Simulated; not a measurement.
## Molecular dynamics of Ca8Cu15Si16, charge -1

Input file:

```yaml
crystal:
  lattice:
    - [8.08, 0.0, 0.0]
    - [0.0, 8.08, 0.0]
    - [0.0, 0.0, 10.0]
  atoms:
    - { symbol: Ca, position: [0.0, 0.0, 0.0] }
    - { symbol: Si, position: [0.0, 0.0, 0.384] }
    - { symbol: Si, position: [0.0, 0.0, 0.616] }
    - { symbol: Cu, position: [0.25, 0.0, 0.25] }
    - { symbol: Ca, position: [0.5, 0.0, 0.0] }
    - { symbol: Si, position: [0.5, 0.0, 0.384] }
    - { symbol: Si, position: [0.5, 0.0, 0.616] }
    - { symbol: Cu, position: [0.5, 0.25, 0.25] }
    - { symbol: Cu, position: [0.75, 0.0, 0.25] }
    - { symbol: Ca, position: [0.0, 0.5, 0.0] }
    - { symbol: Si, position: [0.0, 0.5, 0.384] }
    - { symbol: Si, position: [0.0, 0.5, 0.616] }
    - { symbol: Cu, position: [0.0, 0.75, 0.25] }
    - { symbol: Cu, position: [0.25, 0.5, 0.25] }
    - { symbol: Ca, position: [0.25, 0.25, 0.5] }
    - { symbol: Si, position: [0.25, 0.25, 0.884] }
    - { symbol: Si, position: [0.25, 0.25, 0.116] }
    - { symbol: Cu, position: [0.25, 0.5, 0.75] }
    - { symbol: Cu, position: [0.5, 0.25, 0.75] }
    - { symbol: Ca, position: [0.5, 0.5, 0.0] }
    - { symbol: Si, position: [0.5, 0.5, 0.384] }
    - { symbol: Si, position: [0.5, 0.5, 0.616] }
    - { symbol: Cu, position: [0.5, 0.75, 0.25] }
    - { symbol: Cu, position: [0.75, 0.5, 0.25] }
    - { symbol: Ca, position: [0.75, 0.25, 0.5] }
    - { symbol: Si, position: [0.75, 0.25, 0.884] }
    - { symbol: Si, position: [0.75, 0.25, 0.116] }
    - { symbol: Cu, position: [0.75, 0.5, 0.75] }
    - { symbol: Cu, position: [0.0, 0.25, 0.75] }
    - { symbol: Ca, position: [0.25, 0.75, 0.5] }
    - { symbol: Si, position: [0.25, 0.75, 0.884] }
    - { symbol: Si, position: [0.25, 0.75, 0.116] }
    - { symbol: Cu, position: [0.25, 0.0, 0.75] }
    - { symbol: Cu, position: [0.5, 0.75, 0.75] }
    - { symbol: Ca, position: [0.75, 0.75, 0.5] }
    - { symbol: Si, position: [0.75, 0.75, 0.884] }
    - { symbol: Si, position: [0.75, 0.75, 0.116] }
    - { symbol: Cu, position: [0.75, 0.0, 0.75] }
    - { symbol: Cu, position: [0.0, 0.75, 0.75] }
total_charge: -1
basis:
  ecutwfc: 500.0
kpoints:
  mp_grid: { grid: [1, 1, 1] }
hamiltonian:
  xc: r2scan
  dispersion: d3bj
scf:
  occupations: { method: fermi_dirac, width: 0.05 }
  lower_state_search: "off"
md:
  timestep: 3.0
  n_steps: 130
  ensemble: nvt_langevin
  temperature: 1500.0
  initial_velocities: maxwell_boltzmann
  seed: 435128
  friction: 0.02
```

Command:

```bash
$ dft run input.yaml --threads 4 --pin off --max-ram 10240MiB --backend cpu --events-out ev --progress --plain --runs-dir out
```

It starts from an unrelaxed structure (largest force component 0.25 eV/Å).

Output, in part (step lines):

```
md step     0: t =     0.00 fs  T =  1461.5 K  F+E_penalty+E_count = -124280.13248497 eV  E_kin = 7.367820 eV  (15 SCF iters)
[... lines left out ...]
```

The steps, from the saved trajectory:

```csv
time (fs),T (K),potential energy less start (eV)
0,1462,0.000
12,1154,1.955
24,623,4.619
36,908,4.381
48,1024,4.774
60,1220,4.463
72,923,5.757
84,916,6.852
96,1111,6.502
108,1362,5.832
120,1491,6.006
132,1507,6.828
144,1359,8.181
156,1278,8.866
168,1527,8.904
180,1408,9.386
192,1336,9.712
204,1303,9.027
216,1806,7.826
228,1932,7.306
240,1572,8.258
252,1266,8.751
264,1397,8.542
276,1383,8.667
288,1218,8.281
300,1313,7.834
312,1328,7.814
324,1579,7.376
336,1603,6.945
348,1603,7.167
360,1600,7.029
372,1465,7.057
384,1406,7.094
```

The run went to its last step. A run of 0.39 ps of so small a system gives no equilibrium averages. Limits of this set-up: coarse k mesh, no spin, though dangling bonds at a vacancy may carry it, a small cell, in which the defect meets its images, a typed lattice constant that wasn't relaxed here, charged cell in a uniform background, uncorrected.

Mean squared displacements from the first frame to the last, about the centre of mass: Ca 0.10 Å², Si 0.04 Å², Cu 0.07 Å².

Last frame:

```xyz
39
Lattice="8.0800 0.0000 0.0000 0.0000 8.0800 0.0000 0.0000 0.0000 10.0000" Properties=species:S:1:pos:R:3
Ca -0.171 0.243 -0.057
Si 0.130 0.137 3.677
Si 0.329 0.079 6.017
Cu 1.946 0.207 2.470
Ca 4.037 0.223 -0.302
Si 4.256 0.373 3.691
Si 4.258 0.246 5.980
Cu 4.218 2.065 2.082
Cu 6.257 0.156 1.955
Ca 0.436 4.064 0.240
Si 0.377 4.304 3.545
Si 0.121 4.356 5.920
Cu 0.290 6.430 2.358
Cu 2.029 4.035 2.244
Ca 2.056 2.152 4.870
Si 2.170 2.334 8.618
Si 2.044 1.799 0.895
Cu 2.213 4.521 7.465
Cu 3.981 2.073 7.231
Ca 4.021 4.165 -0.155
Si 4.071 4.105 3.531
Si 4.145 4.331 5.731
Cu 4.195 5.932 2.123
Cu 6.070 4.257 2.236
Ca 6.578 2.249 4.693
Si 6.167 2.315 8.746
Si 6.225 2.394 1.053
Cu 6.331 4.311 7.285
Cu 0.225 2.184 7.312
Ca 2.159 6.186 4.712
Si 2.283 6.214 8.733
Si 2.231 6.286 1.118
Cu 2.251 0.064 7.374
Cu 4.438 6.325 7.069
Ca 5.931 6.314 4.650
Si 6.135 6.118 8.657
Si 6.032 6.140 0.945
Cu 6.512 -0.056 7.371
Cu 0.032 5.984 7.380
```

Time of the run: 21 min on 4 threads of AMD EPYC 9R45 96-Core Processor (Zen 5), with other jobs on the host, peak memory 1.9 GiB.
